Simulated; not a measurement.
# Te: response to strain

Te is deformed so: zz strain of -1 %. What stress and forces result, by LAPW, PAW and all-electron datasets made for the crystal?

Program: an electronic-structure code. Level of theory: DFT LDA, scalar-relativistic. These are calculated values, not measurements.

**1. The starting structure**

The structure is monoclinic, space group C2/m (No. 12). The conventional cell has a = 8.468 Å, b = 4.742 Å, c = 3.959 Å, α = 90.00°, β = 91.89°, γ = 90.00°. Around Te (site symmetry m) lie 6 Te at 2.99 to 3.25 Å. Te (site symmetry 2/m) has 6 Te at 2.99 to 3.10 Å as nearest neighbours.

Cell or atoms stand a little off a more symmetric structure (R-3m at a tolerance of 0.3 Å), so results at this geometry aren't those of that ideal crystal.

Structure file:

```cif
data_structure
_symmetry_space_group_name_H-M 'C2/m'
_symmetry_Int_Tables_number 12
_cell_length_a 8.4682
_cell_length_b 4.7424
_cell_length_c 3.9595
_cell_angle_alpha 90.000
_cell_angle_beta 91.888
_cell_angle_gamma 90.000
_cell_volume 158.93
loop_
_atom_site_label
_atom_site_type_symbol
_atom_site_symmetry_multiplicity
_atom_site_Wyckoff_symbol
_atom_site_fract_x
_atom_site_fract_y
_atom_site_fract_z
_atom_site_occupancy
Te1 Te 4 i 0.67600 0.00000 0.67500 1
Te2 Te 2 a 0.00000 0.00000 0.00000 1
```

The file gives the conventional cell by its symmetry; the runs use the cell typed in the input.

Atoms are numbered in the order of the input: Te1, Te2, Te3.

**2. The deformed structure**

Space group C2/m before, C2/m after.

**3. All-electron LAPW**

input.yaml

```yaml
crystal:
  lattice:
    - [4.2341, -2.3712, 0.0]
    - [4.2341, 2.3712, 0.0]
    - [-0.13045, 0.0, 3.9177765]
  atoms:
    - { symbol: Te, position: [0.676, 0.676, 0.675] }
    - { symbol: Te, position: [0.324, 0.324, 0.325] }
    - { symbol: Te, position: [0.0, 0.0, 0.0] }
kpoints:
  mp_grid: { grid: [8, 8, 8] }
  band_path:
    path:
      - [0.0, 0.0, 0.0]
      - [-0.3284938063, 0.3284938063, 0.0]
      - [-0.6715061937, -0.3284938063, 0.0]
      - [-0.5, -0.5, 0.0]
      - [0.0, 0.0, 0.0]
      - [-0.5, -0.5, 0.5]
      - [-0.6771491935, -0.3228508065, 0.5]
      - [-0.3228508065, 0.3228508065, 0.5]
      - [0.0, 0.0, 0.5]
    npoints: 5
scf:
  occupations: { method: fermi_dirac, width: 0.05 }
hamiltonian:
  xc: lda
  pseudopotentials: { kind: all_electron, lapw: { basis_error: 0.001 } }
output:
  forces: true
  stress: true
  eigenvalues: true
```

Run with:

```console
$ dft run input.yaml --threads 1 --pin off --max-ram 6144MiB --backend cpu --events-out ev --progress --plain --runs-dir out
```

What it wrote:

```text
LAPW: plane waves up to 7.413 Å⁻¹, error target 1.0e-3 eV per atom; small_component_spin mean_spin; Te in spheres of 1.493 Å, 24 of its electrons in bands, Dirac shells []
Engine: dft
Pseudopotentials: kind: all_electron
Pseudopotential: Te, LAPW, valence charge 24, Koelling and Harmon's equation, gaussian nucleus
Functional definition: SPW92
  exchange = slater_x
  correlation = pw_c
Crystal: 3 atoms, lattice volume = 78.668 Å³
Basis set: ecut = 209.39369186304154 eV, 549 PW (Γ), exchange–correlation at level 2
Bands: 44, of which v1, the nominal top of the filled ones, is band 36 counted from 1 (35 counted from 0)
Symmetry: 4 space group operations
Space group: C2/m (ITA 12), of the structure as read, at distance tolerance 4.3e-5 Å
k-points: 150 of 512
Non-local potential: Te, projectors of the file, none
Initial density: superposition of atomic densities (chi_scale 0.1, normalization cell)
Initial wavefunctions: plane waves of lowest kinetic energy (no species holds an atomic orbital)
Functional: x = slater, c = lda
iter 1 solved again at ethr=4.49e-5 eV; its pass at ethr=1.00e-1 eV (dr2=3.23e-2 eV) is discarded
SCF iter   1: F=—  HF=-554195.011926 eV  |F-HF|=—  |Δ(HF+E_count)|=         —  Δρ=8.61e-3  dr2=3.23e-2  ethr=4.49e-5  ⟨swp⟩=3.1  Hψ=46644  notcnv=0
preconditioner: auto → Kerker (q_TF=auto, 2.688 Å⁻¹)  [metal: Δε(μ)=0.007 eV  Ē_g=11.157 eV  σ=0.050 eV  W_gap=0.04  n_scr=26 (ndim 8)  ℏωp=17.8 eV  f_vac=0.000  D(μ)=1.77/eV (n_scr^D=8)]
SCF iter   2: F=—  HF=-554194.998910 eV  |F-HF|=—  |Δ(HF+E_count)|=   1.30e-2  Δρ=5.45e-3  dr2=1.41e-2  ethr=4.49e-5  ⟨swp⟩=2.0  Hψ=19257  notcnv=0
SCF iter   3: F=—  HF=-554194.997914 eV  |F-HF|=—  |Δ(HF+E_count)|=   9.95e-4  Δρ=1.83e-3  dr2=1.91e-3  ethr=1.95e-5  ⟨swp⟩=2.0  Hψ=19263  notcnv=0
SCF iter   4: F=—  HF=-554194.997934 eV  |F-HF|=—  |Δ(HF+E_count)|=         —  Δρ=6.36e-4  dr2=2.90e-4  ethr=2.65e-6  ⟨swp⟩=2.0  Hψ=19257  notcnv=0
the basis was enlarged: its passes take 115.6 KiB over the memory plan, 1 of 1 planned eigensolver slots
iter 5 solved again at ethr=1.70e-8 eV; its pass at ethr=4.03e-7 eV (dr2=1.23e-5 eV) is discarded
SCF iter   5: F=—  HF=-554194.997884 eV  |F-HF|=—  |Δ(HF+E_count)|=   5.01e-5  Δρ=1.10e-4  dr2=1.22e-5  ethr=1.70e-8  ⟨swp⟩=2.0  Hψ=32664  notcnv=0
SCF iter   6: F=—  HF=-554194.997884 eV  |F-HF|=—  |Δ(HF+E_count)|=   4.56e-7  Δρ=4.34e-5  dr2=2.27e-6  ethr=1.70e-8  ⟨swp⟩=2.0  Hψ=19257  notcnv=0
SCF iter   7: F=—  HF=-554194.997884 eV  |F-HF|=—  |Δ(HF+E_count)|=   1.41e-7  Δρ=2.21e-5  dr2=7.06e-7  ethr=3.15e-9  ⟨swp⟩=2.0  Hψ=19257  notcnv=0
SCF iter   8: F=—  HF=-554194.997884 eV  |F-HF|=—  |Δ(HF+E_count)|=   2.35e-7  Δρ=9.72e-6  dr2=1.10e-7  ethr=9.80e-10  ⟨swp⟩=2.0  Hψ=19257  notcnv=0
SCF iter   9: F=-554194.997884 eV  HF=-554194.997884 eV  |F-HF|=3.49e-9  |Δ(HF+E_count)|=   7.57e-9  Δρ=3.03e-6  dr2=6.90e-9  ethr=1.52e-10  ⟨swp⟩=2.0  Hψ=19257  notcnv=0
SCF 1 converged in 9 iterations: F = -554194.997884 eV  dr2 = 6.90e-9
NSCF: frozen V_eff on 41 k-points
SCF converged after 9 iterations
Free energy (F): -554194.997884 eV
Harris-Foulkes:  -554194.997884 eV  (|F-HF|=3.49e-9)
Internal energy: -554194.983736 eV  (E = F + TS)
E sigma→0 (E₀):  -554194.990810 eV
Entropy (-TS):   -0.014147 eV (-4.716 meV/atom)
Fermi energy:    15.067047 eV
--- Per-component energies (eV) ---
  E_band       = -3072.586105
  E_kinetic    = 585137.086087
  E_xc         = -13912.991387
  E_electrostatic = -1125419.078436  (all electrons and nuclei)
  E_smearing   = -0.014147  (= −TS)
  E_closure    = 0.000000  (closes the sum)
  E_atoms      = -554183.933423  (free atoms, spherical and without spin; not in F)
  Σ components = -554194.997884   (vs F -554194.997884, Δ=0.00e0)
  Basis errors (estimates in eV, not in F): energy 3.3e-4 per atom: plane waves 3.0e-4 (1.6e-4 summed), levels above the bands 1.1e-72, relativity 1.7e-9, radial functions 2.5e-5, core shells 1.8e-9; eigenvalues (radial functions only) 1.5e-6; not estimated: angular momenta, meshes, grids; target (lapw.basis_error) 1.0e-3; muffin-tin radii Te 1.493 Å
--- Forces (eV/Å), atoms counted from 1 ---
  atom   1  Te    -0.42395854    -0.00000000    -0.19779280
  atom   2  Te     0.42395854     0.00000000     0.19779280
  atom   3  Te     0.00000000     0.00000000    -0.00000000
  max |Σ_I F_I| component: 1.58e-30 eV/Å
--- Stress (GPa, compression-positive) ---
        4.665204       0.000000       1.076404
        0.000000       4.832789       0.000000
        1.076404       0.000000       6.544891
  P = ⅓ Tr σ = 5.3476 GPa (53.476 kbar)
--- Band table (eV; the first three rows and the last of 150) ---
  k-point 0: bands = ["-144.4006", "-144.3670", "-144.3669", "-94.6700", "-94.6303", "-94.6190", "-94.6177", "-94.6073", "-94.6066", "-94.5600", "-94.5337", "-94.5334", "-22.2974", "-22.2872", "-22.2508", "-22.2428", "-22.2294", "-22.2175", "-22.1884", "-22.1665", "-22.1619", "-22.1569", "-22.1485", "-22.1479", "-22.1435", "-22.1350", "-22.1307", "0.1470", "5.3886", "5.4286", "10.3155", "10.5799", "11.1022", "11.1233", "12.9411", "13.2473", "16.6729", "18.0669", "18.4067", "20.8929", "21.2405", "22.5257", "22.6926", "22.7968"]
  k-point 1: bands = ["-144.4006", "-144.3670", "-144.3669", "-94.6700", "-94.6303", "-94.6189", "-94.6177", "-94.6073", "-94.6066", "-94.5600", "-94.5337", "-94.5334", "-22.2964", "-22.2860", "-22.2515", "-22.2443", "-22.2294", "-22.2197", "-22.1895", "-22.1665", "-22.1612", "-22.1596", "-22.1532", "-22.1444", "-22.1397", "-22.1319", "-22.1302", "0.2772", "4.7786", "5.9180", "10.3768", "10.6732", "11.2517", "11.2553", "12.1044", "14.0066", "16.0080", "17.3498", "17.6940", "20.0319", "20.8657", "21.1833", "23.0782", "23.5966"]
  k-point 2: bands = ["-144.4006", "-144.3670", "-144.3669", "-94.6700", "-94.6303", "-94.6189", "-94.6177", "-94.6073", "-94.6067", "-94.5600", "-94.5337", "-94.5334", "-22.2940", "-22.2826", "-22.2528", "-22.2471", "-22.2304", "-22.2255", "-22.1917", "-22.1676", "-22.1618", "-22.1596", "-22.1570", "-22.1411", "-22.1336", "-22.1297", "-22.1256", "0.6617", "3.9731", "6.3624", "10.5344", "10.9096", "11.5269", "11.6608", "11.7768", "14.0317", "14.6728", "15.9658", "16.3116", "19.1970", "19.6006", "20.9684", "25.2308", "25.3285"]
  k-point 149: bands = ["-144.4006", "-144.3670", "-144.3669", "-94.6700", "-94.6303", "-94.6189", "-94.6177", "-94.6071", "-94.6069", "-94.5600", "-94.5336", "-94.5335", "-22.3000", "-22.2881", "-22.2358", "-22.2339", "-22.2139", "-22.2130", "-22.2081", "-22.1759", "-22.1669", "-22.1620", "-22.1610", "-22.1503", "-22.1383", "-22.1295", "-22.1192", "2.9537", "3.4341", "3.7608", "8.1247", "11.0561", "11.0869", "11.1024", "11.2749", "16.5456", "16.7463", "17.2741", "17.6964", "21.9300", "22.2323", "22.2692", "22.3323", "23.8611"]
```

Wall time 25 s (1 thread of AMD EPYC 9R45 (Zen 5), shared host); peak memory 0.79 GiB.

This run gives: pressure 5.35 GPa; no gap; largest force 0.468 eV/Å.

**4. PAW on the default files**

input.yaml

```yaml
crystal:
  lattice:
    - [4.2341, -2.3712, 0.0]
    - [4.2341, 2.3712, 0.0]
    - [-0.13045, 0.0, 3.9177765]
  atoms:
    - { symbol: Te, position: [0.676, 0.676, 0.675] }
    - { symbol: Te, position: [0.324, 0.324, 0.325] }
    - { symbol: Te, position: [0.0, 0.0, 0.0] }
kpoints:
  mp_grid: { grid: [8, 8, 8] }
scf:
  occupations: { method: fermi_dirac, width: 0.05 }
hamiltonian:
  xc: lda
  pseudopotentials: { kind: paw }
output:
  forces: true
  stress: true
  eigenvalues: true
  efg: { contact_densities: true }
  write_density: true
  write_potential: true
  elf: true
  volumetric_format: npy
```

Run with:

```console
$ dft run input.yaml --threads 1 --pin off --max-ram 6144MiB --backend cpu --events-out ev --progress --plain --runs-dir out
```

What it wrote:

```text
Te: output.efg is read without spin–orbit coupling, which moves field gradients at and beside such atoms by some per cent and up to a factor of two; PAW files take it under magnetization.noncollinear and magnetization.spin_orbit
[... 1 set-up line as earlier in the session ...]
Pseudopotentials: kind: paw
Pseudopotential: Te, paw, valence charge 16, recommended cutoff 420 eV (normal)
[... 3 set-up lines as earlier in the session ...]
Crystal: 3 atoms, lattice volume = 78.668 Å³
Basis set: ecut = 420 eV, 1549 PW (Γ)
Bands: 29, of which v1, the nominal top of the filled ones, is band 24 counted from 1 (23 counted from 0)
[... 2 set-up lines as earlier in the session ...]
k-points: 150 of 512
Non-local potential: Te, projectors of the file, l = 0: 2, l = 1: 2, l = 2: 2, l = 3: 2
PAW form: soft (Blöchl's): semilocal exchange-correlation on the pseudo side does not see the compensation charge
PAW frozen core: Te, regenerated for the run's functional, and the local potential with it (the file was generated under x = pbe(κ = 0.804, μ = 0.2195149727645171), c = pbe(β = 0.06672455060314922))
PAW one-centre angular grid: Te, 590 points (default); XC on 64 Gauss nodes
Initial density: superposition of atomic densities (neutral atoms: chi_scale 0, normalization atom), corrected by the library's trained network
Initial wavefunctions: pseudopotential atomic-orbital guess
[... 1 set-up line as earlier in the session ...]
SCF iter   1: F=—  HF=-20481.268786 eV  |F-HF|=—  |Δ(HF+E_count)|=         —  Δρ=5.20e-3  dr2=9.23e-3  ethr=1.77e-3  ⟨swp⟩=7.5  Hψ=20073  notcnv=0
preconditioner: auto → Kerker (q_TF=auto, 2.513 Å⁻¹)  [metal: Δε(μ)=0.005 eV  Ē_g=9.279 eV  σ=0.050 eV  W_gap=0.02  n_scr=20 (ndim 8)  ℏωp=17.8 eV  f_vac=0.000  D(μ)=1.78/eV (n_scr^D=8)]
SCF iter   2: F=—  HF=-20481.263005 eV  |F-HF|=—  |Δ(HF+E_count)|=   5.78e-3  Δρ=3.16e-3  dr2=3.56e-3  ethr=1.92e-5  ⟨swp⟩=1.9  Hψ=6183  notcnv=0  defer=2
SCF iter   3: F=—  HF=-20481.261736 eV  |F-HF|=—  |Δ(HF+E_count)|=   1.27e-3  Δρ=7.44e-4  dr2=3.21e-4  ethr=7.43e-6  ⟨swp⟩=2.0  Hψ=6770  notcnv=0  defer=2
SCF iter   4: F=—  HF=-20481.261583 eV  |F-HF|=—  |Δ(HF+E_count)|=   1.53e-4  Δρ=5.16e-4  dr2=1.64e-4  ethr=6.69e-7  ⟨swp⟩=2.1  Hψ=7931  notcnv=0  defer=2
SCF iter   5: F=—  HF=-20481.261471 eV  |F-HF|=—  |Δ(HF+E_count)|=   1.12e-4  Δρ=2.09e-4  dr2=2.49e-5  ethr=3.41e-7  ⟨swp⟩=2.0  Hψ=7872  notcnv=0  defer=2
SCF iter   6: F=—  HF=-20481.261453 eV  |F-HF|=—  |Δ(HF+E_count)|=   1.84e-5  Δρ=6.15e-5  dr2=1.95e-6  ethr=5.19e-8  ⟨swp⟩=2.0  Hψ=7930  notcnv=0  defer=2
SCF iter   7: F=—  HF=-20481.261451 eV  |F-HF|=—  |Δ(HF+E_count)|=   1.78e-6  Δρ=1.31e-5  dr2=1.05e-7  ethr=4.06e-9  ⟨swp⟩=2.0  Hψ=7934  notcnv=0  defer=2
SCF iter   8: F=-20481.261451 eV  HF=-20481.261451 eV  |F-HF|=1.21e-9  |Δ(HF+E_count)|=   9.48e-8  Δρ=1.20e-6  dr2=2.13e-9  ethr=2.08e-10  ⟨swp⟩=10.4  Hψ=30499  notcnv=0
SCF 1 converged in 8 iterations: F = -20481.261451 eV  dr2 = 2.13e-9
SCF converged after 8 iterations
Free energy (F): -20481.261451 eV
Harris-Foulkes:  -20481.261451 eV  (|F-HF|=1.21e-9)
Internal energy: -20481.247297 eV  (E = F + TS)
E sigma→0 (E₀):  -20481.254374 eV
Entropy (-TS):   -0.014154 eV (-4.718 meV/atom)
Fermi energy:    12.464780 eV
--- Per-component energies (eV) ---
  E_band       = -629.029885
  E_kinetic    = 550.434276
  E_local      = -2966.176540  (includes V_loc(G=0)·N_el)
  E_nonlocal   = -914.635956
  E_hartree    = 2082.998621
  E_xc         = -375.030878
  E_vxc        = -318.966820  (∫ρ·V_xc dr)
  E_paw        = -13528.982109  (= ΣΔE_a)
  E_vpaw       = -1145.681883  (= ΣTr[D̂ρ^β])
  E_aug_tail   = -0.000584  (compensation charges beyond the density's cutoff)
  E_ewald      = -5331.890110
  E_core_change = 2.035984  (= ΣΔE_core)
  E_smearing   = -0.014154  (= −TS)
  E_closure    = -0.000000  (closes the sum)
  Σ components = -20481.261451   (vs F -20481.261451, Δ=0.00e0)
--- Forces (eV/Å), atoms counted from 1 ---
  atom   1  Te    -0.42407906    -0.00000000    -0.19772773
  atom   2  Te     0.42407906     0.00000000     0.19772773
  atom   3  Te    -0.00000000     0.00000000     0.00000000
  max |Σ_I F_I| component: 5.55e-17 eV/Å
--- Stress (GPa, compression-positive) ---
        4.623782       0.000000       1.076473
        0.000000       4.793386       0.000000
        1.076473       0.000000       6.523943
  P = ⅓ Tr σ = 5.3137 GPa (53.137 kbar)
--- PAW observables at the nuclei: V_zz in 10²¹ V/m², potentials from the cell's mean, atoms counted from 1 ---
  atom   1  Te V_zz =   -28.850329   η = 0.1881   by run symmetry: allowed
            electrostatic potential = -8651.437700 V   contact ρ = 1463013.319272 e/Å³
  atom   2  Te V_zz =   -28.850329   η = 0.1881   by run symmetry: allowed
            electrostatic potential = -8651.437700 V   contact ρ = 1463013.319272 e/Å³
  atom   3  Te V_zz =   -32.529381   η = 0.6178   by run symmetry: allowed
            electrostatic potential = -8651.406280 V   contact ρ = 1463015.736478 e/Å³
--- Band table (eV; the first three rows and the last of 150) ---
  k-point 0: bands = ["-24.9243", "-24.9139", "-24.8777", "-24.8685", "-24.8571", "-24.8445", "-24.8110", "-24.7862", "-24.7751", "-24.7729", "-24.7659", "-24.7645", "-24.7627", "-24.7506", "-24.7453", "-2.4548", "2.7852", "2.8252", "7.7126", "7.9773", "8.5002", "8.5213", "10.3413", "10.6476", "14.0721", "15.4606", "15.7997", "18.2911", "18.6389"]
  k-point 1: bands = ["-24.9234", "-24.9127", "-24.8782", "-24.8699", "-24.8570", "-24.8465", "-24.8118", "-24.7860", "-24.7761", "-24.7744", "-24.7705", "-24.7603", "-24.7588", "-24.7482", "-24.7449", "-2.3247", "2.1752", "3.3145", "7.7739", "8.0705", "8.6497", "8.6533", "9.5047", "11.4067", "13.4074", "14.7446", "15.0884", "17.4309", "18.2640"]
  k-point 2: bands = ["-24.9212", "-24.9098", "-24.8794", "-24.8726", "-24.8579", "-24.8517", "-24.8135", "-24.7860", "-24.7797", "-24.7746", "-24.7726", "-24.7564", "-24.7529", "-24.7443", "-24.7432", "-1.9403", "1.3700", "3.7588", "7.9314", "8.3069", "8.9268", "9.0587", "9.1750", "11.4319", "12.0725", "13.3619", "13.7075", "16.5955", "16.9991"]
  k-point 149: bands = ["-24.9271", "-24.9165", "-24.8636", "-24.8609", "-24.8397", "-24.8368", "-24.8328", "-24.7908", "-24.7858", "-24.7788", "-24.7772", "-24.7698", "-24.7528", "-24.7441", "-24.7347", "0.3510", "0.8310", "1.1579", "5.5234", "8.4540", "8.4842", "8.5020", "8.6742", "13.9424", "14.1426", "14.6692", "15.0912", "19.3277", "19.6317"]
```

Run time: 6.9 s. Hardware: 1 thread of AMD EPYC 9R45 (Zen 5), shared host; peak memory 0.61 GiB.

This run gives: pressure 5.31 GPa; no gap; largest force 0.468 eV/Å; Vzz Te1 -28.85 (η = 0.19), Te3 -32.5 (η = 0.62) (10²¹ V/m²).

The fields are shown in the conventional cell of this run's space group, carried over from its grid by interpolation.

Density in a lattice plane of the grid's cell (edges 8.47 and 3.92 Å, at 0.000 of the third edge), which holds Te.

Values in e/Å³, 6 rows by 12 columns:
```
 3.24  0.65  0.13  0.07  0.08  0.06  0.10  0.56  3.55  0.97  0.32  0.74
 0.26  0.16  0.08  0.16  0.24  0.15  0.17  1.48 15.99  3.22  0.27  0.19
 0.07  0.07  0.14  0.67  2.28  0.57  0.21  0.57  2.28  0.67  0.14  0.07
 0.26  0.19  0.27  3.22 15.99  1.48  0.17  0.15  0.24  0.16  0.08  0.16
 3.24  0.74  0.32  0.97  3.55  0.56  0.10  0.06  0.08  0.07  0.13  0.65
17.50  2.42  0.24  0.21  0.27  0.14  0.07  0.14  0.27  0.21  0.24  2.42
```
Columns run along the first of these edges and rows up along the second, over one cell in 12 and 6 even steps from the bottom left corner. Atoms in the plane (fractional): Te at (0.68, 0.67), Te at (0.32, 0.33), Te at (0.00, 0.00).

ELF in the same plane.

Ten even steps from ' ' (0.01) to '@' (0.65):
```
  ::**##==::::----::..  ..**%%%%%%%%%%%%####**::
##%%%%##::    ..........--####==..::**%%%%%%%%##
@@@@%%--....==**####==::++##**..    ==####**%%@@
++==::....++%%@@@@@@@@**++%%##::    ++##**----++
....  ..==####**++##%%%%++%%%%##++**####==..  ..
++++----**##++    ::##%%++**@@@@@@@@%%++....::==
@@@@%%**####==    ..**##++::==####**==....--%%@@
####%%%%%%%%**::..==####--..........    ::##%%%%
  ::**####%%%%%%%%%%%%**..  ..::----::::==##**::
++  ++##++++%%@@@@@@**::..::**@@@@@@%%++++##++  
```
Columns run along the first of these edges and rows up along the second, over one cell in 24 and 10 even steps from the bottom left corner. Atoms in the plane (fractional): Te at (0.68, 0.67), Te at (0.32, 0.33), Te at (0.00, 0.00).

Both are smooth fields of the valence electrons: close to the nuclei they are not physical.

Outside the cores ELF peaks at 0.66 beside Te, off the lines to its neighbours, 1.3 Å from Te.

(Continued in part 2 of 2.)
